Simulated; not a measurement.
# BiTe: trial inputs, part 2 of 2

Aim: change settings of a sound input for BiTe at random, sound and unsound, see how each run ends, and step back from each failure until it runs.

DFT PBE, scalar-relativistic, plane waves, PAW for the reference; the trials change it, as their inputs show. Earlier steps stand in the parts before.

These settings were drawn at random to show what each does; none of the numbers is a converged property of the crystal.

The input of step 2, to which the differences refer:

```yaml
crystal:
  lattice:
    - [0.0, 3.235, 3.235]
    - [3.235, 0.0, 3.235]
    - [3.235, 3.235, 0.0]
  atoms:
    - { symbol: Bi, position: [0.0, 0.0, 0.0] }
    - { symbol: Te, position: [0.5, 0.5, 0.5] }
basis:
  ecutwfc: 420
kpoints:
  mp_grid: { grid: [4, 4, 4] }
hamiltonian:
  xc: pbe
scf:
  occupations: { method: gaussian, width: 0.1 }
output:
  forces: true
  stress: true
  eigenvalues: true
```

### Step 11. Trial 6

input.yaml, as its differences from that of step 2:

```diff
@@ -9,3 +9,3 @@
 basis:
-  ecutwfc: 420
+  ecutwfc: "36 Ry"
 kpoints:
```

Launch:

```bash
dft run input.yaml --threads 1 --pin off --max-ram 1331MiB --backend cpu --events-out ev --progress --plain --runs-dir out
```

What it wrote:

```text
Warning: RAYON_NUM_THREADS=1 ignored (pool sized by the plan → 1); use --threads N
Engine: dft, x86_64-unknown-linux-gnu
Pseudopotentials: kind: paw
Pseudopotential: Bi, paw, valence charge 15, recommended cutoff 420 eV (normal), Bi.paw
Pseudopotential: Te, paw, valence charge 16, recommended cutoff 420 eV (normal), Te.paw
Functional definition: PBE
  parameter kappa = 0.804
  parameter beta = 0.06672455060314922
  exchange = pbe_x(kappa = kappa, mu = beta*pi^2/3)
  correlation = pbe_c(beta = beta)
Crystal: 2 atoms, lattice volume = 67.710 Å³
Basis set: ecut = 489.804952427784 eV, 1687 PW (Γ), exchange–correlation on 72×72×72 points (8 copies of the dense FFT grid, shifted against one another)
Bands: 20, of which v1, the nominal top of the filled ones, is band 16 counted from 1 (15 counted from 0)
Symmetry: 48 space group operations
Space group: Fm-3m (ITA 225), of the structure as read, at distance tolerance 4.1e-5 Å
k-points: 8 of 64
Non-local potential: Bi, projectors of the file, l = 0: 2, l = 1: 2, l = 2: 2, l = 3: 2
Non-local potential: Te, projectors of the file, l = 0: 2, l = 1: 2, l = 2: 2, l = 3: 2
PAW form: soft (Blöchl's): semilocal exchange-correlation on the pseudo side does not see the compensation charge
PAW one-centre angular grid: Bi, 590 points (default); XC on 64 Gauss nodes
PAW one-centre angular grid: Te, 590 points (default); XC on 64 Gauss nodes
Initial density: superposition of atomic densities (neutral atoms: chi_scale 0, normalization atom), corrected by the library's trained network
Initial wavefunctions: pseudopotential atomic-orbital guess
Functional: x = pbe(κ = 0.804, μ = 0.2195149727645171), c = pbe(β = 0.06672455060314922)
SCF iter   1: F=—  HF=-19376.686105 eV  |F-HF|=—  |Δ(HF+E_count)|=         —  Δρ=1.48e-3  dr2=2.71e-3  ethr=1.77e-3  ⟨swp⟩=5.9  Hψ=801  notcnv=0
preconditioner: auto → LDOS  [metal: Δε(μ)=0.085 eV  Ē_g=9.527 eV  σ=0.100 eV  W_gap=0.44  n_scr=14 (ndim 8)  ℏωp=15.0 eV  f_vac=0.013  D(μ)=3.47/eV (n_scr^D=26)  β→1.0]
SCF iter   2: F=—  HF=-19376.684475 eV  |F-HF|=—  |Δ(HF+E_count)|=   1.63e-3  Δρ=8.02e-4  dr2=6.36e-4  ethr=8.73e-6  ⟨swp⟩=2.4  Hψ=330  notcnv=0
SCF iter   3: F=—  HF=-19376.684509 eV  |F-HF|=—  |Δ(HF+E_count)|=   3.38e-5  Δρ=5.67e-4  dr2=2.43e-4  ethr=2.05e-6  ⟨swp⟩=2.5  Hψ=286  notcnv=0
SCF iter   4: F=—  HF=-19376.684393 eV  |F-HF|=—  |Δ(HF+E_count)|=   1.16e-4  Δρ=1.31e-4  dr2=1.51e-5  ethr=7.84e-7  ⟨swp⟩=2.0  Hψ=235  notcnv=0
SCF iter   5: F=—  HF=-19376.684407 eV  |F-HF|=—  |Δ(HF+E_count)|=   1.44e-5  Δρ=5.50e-5  dr2=1.96e-6  ethr=4.86e-8  ⟨swp⟩=2.0  Hψ=281  notcnv=0
SCF iter   6: F=—  HF=-19376.684407 eV  |F-HF|=—  |Δ(HF+E_count)|=   6.81e-7  Δρ=2.34e-5  dr2=2.36e-7  ethr=6.33e-9  ⟨swp⟩=2.0  Hψ=277  notcnv=0
SCF iter   7: F=-19376.684407 eV  HF=-19376.684407 eV  |F-HF|=3.82e-8  |Δ(HF+E_count)|=   6.34e-8  Δρ=8.75e-6  dr2=3.73e-8  ethr=3.23e-10  ⟨swp⟩=8.5  Hψ=861  notcnv=0
SCF 1 converged in 7 iterations: F = -19376.684407 eV  dr2 = 3.73e-8
SCF converged after 7 iterations
Free energy (F): -19376.684407 eV
Harris-Foulkes:  -19376.684407 eV  (|F-HF|=3.82e-8)
Internal energy: -19376.666765 eV  (E = F + TS)
E sigma→0 (E₀):  -19376.675586 eV
Entropy (-TS):   -0.017642 eV (-8.821 meV/atom)
Fermi energy:    9.803435 eV
--- Per-component energies (eV) ---
  E_band       = -363.639987
  E_kinetic    = 481.933230
  E_local      = -2761.745751  (includes V_loc(G=0)·N_el)
  E_nonlocal   = 249.850397
  E_hartree    = 1290.133336
  E_xc         = -275.544247
  E_vxc        = -248.244123  (∫ρ·V_xc dr)
  E_paw        = -15325.137637  (= ΣΔE_a)
  E_vpaw       = -665.691850  (= ΣTr[D̂ρ^β])
  E_aug_tail   = -0.000367  (compensation charges beyond the density's cutoff)
  E_ewald      = -3036.155726
  E_smearing   = -0.017642  (= −TS)
  E_closure    = -0.000000  (closes the sum)
  Σ components = -19376.684407   (vs F -19376.684407, Δ=0.00e0)
--- Forces (eV/Å), atoms counted from 1 ---
  atom   1  Bi    -0.00000000     0.00000000     0.00000000
  atom   2  Te     0.00000000    -0.00000000    -0.00000000
  max |Σ_I F_I| component: 2.29e-29 eV/Å
--- Stress (GPa, compression-positive) ---
        0.651072       0.000000       0.000000
        0.000000       0.651072      -0.000000
       -0.000000       0.000000       0.651072
  P = ⅓ Tr σ = 0.6511 GPa (6.511 kbar)
--- Band table (eV; the first three rows and the last of 8) ---
  k-point 0: bands = ["-27.4533", "-27.4533", "-27.4533", "-27.4532", "-27.4532", "-13.3053", "-13.3053", "-13.3041", "-13.3041", "-13.3041", "-3.6869", "1.7173", "7.2825", "7.2825", "7.2825", "11.9890", "11.9890", "11.9890", "14.5192", "14.5192"]
  k-point 1: bands = ["-27.4532", "-27.4532", "-27.4531", "-27.4529", "-27.4529", "-13.3081", "-13.3081", "-13.3033", "-13.3007", "-13.3007", "-3.1353", "0.5215", "7.4768", "7.4768", "7.7146", "10.3159", "10.4857", "10.4857", "14.6796", "15.6004"]
  k-point 2: bands = ["-27.4532", "-27.4532", "-27.4530", "-27.4526", "-27.4526", "-13.3110", "-13.3110", "-13.3024", "-13.2971", "-13.2971", "-1.7478", "-1.3932", "7.9065", "7.9065", "8.2374", "9.0204", "9.2136", "9.2136", "17.1564", "17.6533"]
  k-point 7: bands = ["-27.4533", "-27.4530", "-27.4530", "-27.4528", "-27.4524", "-13.3154", "-13.3056", "-13.3009", "-13.3009", "-13.2939", "-1.3966", "-1.0149", "4.8598", "4.8598", "8.2500", "9.5844", "13.7742", "13.7742", "14.9928", "14.9928"]
```

Run time: 2.8 s. Hardware: 1 thread of an x86-64 CPU, shared host; peak memory 0.34 GiB.

The run converges in 7 SCF iterations on 8 irreducible k-points: energy 1.01 meV per atom below the reference, pressure 0.65 GPa, no gap on the mesh.

### Step 12. Trial 7

File input.yaml:

```yaml
crystal:
  lattice:
    - [0.0, 3.235, 3.235]
    - [3.235, 0.0, 3.235]
    - [3.235, 3.235, 0.0]
  atoms:
    - { symbol: Bi, position: [0.0, 0.0, 0.0] }
    - { symbol: Te, position: [0.5, 0.5, 0.5] }
basis:
  ecutwfc: 400
kpoints:
  mp_grid: { grid: [2, 2, 2] }
hamiltonian:
  xc: pbesol
scf:
  occupations: { method: cold }
  max_iter: 80
  convergence: { dr2_threshold: "1e-9 eV" }
output:
  forces: true
  stress: true
  eigenvalues: false
```

Launch:

```bash
dft run input.yaml --threads 1 --pin off --max-ram 1331MiB --backend cpu --events-out ev --progress --plain --runs-dir out
```

What it wrote (excerpt; [...] marks lines left out):

```text
Warning: basis.ecutwfc = 400 eV is below the records' recommended 420 eV, and the density's cutoff is lower with it unless basis.ecutrho_ratio is high enough to keep the records' density cutoff: compare with a run at a higher cutoff
Warning: output.stress: scf.convergence.dr2_threshold = 1e-9 eV is looser than the 2e-10 eV advised for a printed stress (1e-10 eV for each atom of the cell: 2). What an SCF threshold leaves in a stress goes as its square root, and in the free energy as the threshold itself, and one [...]
settings of this run that can trade accuracy for cost: output.eigenvalues: false. Do not mix this run's numbers with those of runs without the same settings; the input reference describes each key
Warning: RAYON_NUM_THREADS=1 ignored (pool sized by the plan → 1); use --threads N
[...]
Pseudopotentials: kind: paw
Pseudopotential: Bi, paw, valence charge 15, recommended cutoff 420 eV (normal), Bi.paw
Pseudopotential: Te, paw, valence charge 16, recommended cutoff 420 eV (normal), Te.paw
Functional definition: PBEsol
[...]
Crystal: 2 atoms, lattice volume = 67.710 Å³
[...]
SCF converged after 9 iterations
Stability not checked: this state was not tested for a lower state beside it, because cold or Methfessel-Paxton smearing, or corrected tetrahedra, fill the levels in a way that the test cannot read (fill_not_monotonic; see scf.lower_state_search)
Free energy (F): -19142.133797 eV
[...]
E sigma→0 (E₀):  -19142.120460 eV
Entropy (-TS):   -0.040010 eV (-20.005 meV/atom)
Fermi energy:    8.755597 eV
Step filling:    the computed levels leave a gap of 0.0695 eV = 0.7 smearing widths at the electron count; against every level under it full and every level over it empty, smearing changes F+E_penalty+E_count by -14.392 meV and its σ→0 estimate by -1.055 meV
[...]
--- Forces (eV/Å), atoms counted from 1 ---
  atom   1  Bi    -0.00000000     0.00000000     0.00000000
  atom   2  Te     0.00000000    -0.00000000     0.00000000
[...]
--- Stress (GPa, compression-positive) ---
        4.360514       0.000000       0.000000
        0.000000       4.360514       0.000000
       -0.000000      -0.000000       4.360514
  P = ⅓ Tr σ = 4.3605 GPa (43.605 kbar)
settings of this run that can trade accuracy for cost: output.eigenvalues: false. Do not mix this run's numbers with those of runs without the same settings; the input reference describes each key
```

It took 2.1 s on 1 thread of an x86-64 CPU, shared host; peak memory 0.31 GiB.

The run converges in 9 SCF iterations on 3 irreducible k-points: pressure 4.36 GPa. It warns that the cutoff lies under the recommended one; that the typed SCF threshold is loose for the stress.

### Step 13. Results

This closing draws on all 2 parts.

```
trial                                                                                                             keys drawn  first outcome                   set back  last run, energy against the reference (per atom)  its CPU time
    1                                                                                                             the charge      converged                       none                                                n/a         3.1 s
    2                                                                  the structure, the SCF limits, the k-points, the task      converged                       none                                            505 meV           3 s
    3                   the dispersion correction, the k-points, the mixing, the outputs asked, the density cutoff, the task        refused  the dispersion correction                                           87.7 meV         3.2 s
    4  the wavefunction cutoff, the SCF limits, the mixing, the occupations, the density cutoff, the search for lower states        refused                 the mixing                                           7.87 meV         1.8 s
    5                                                                            the SCF limits, the mixing, the occupations        refused                 the mixing                                           1.20 meV         2.4 s
    6                                                                                                the wavefunction cutoff      converged                       none                                          -1.01 meV         2.7 s
    7              the wavefunction cutoff, the SCF limits, the k-points, the occupations, the outputs asked, the functional      converged                       none                                                n/a           2 s
```

Of the 7 drawn inputs in this table 4 converged at once. The first thing set back was most often the mixing. Energies (at zero smearing) are compared only where functional, U, dispersion, potentials, charge, fields and number of atoms are the reference's. The inputs are trials, many of them unsound on purpose. Their numbers show the effect of the settings and aren't properties of the material.
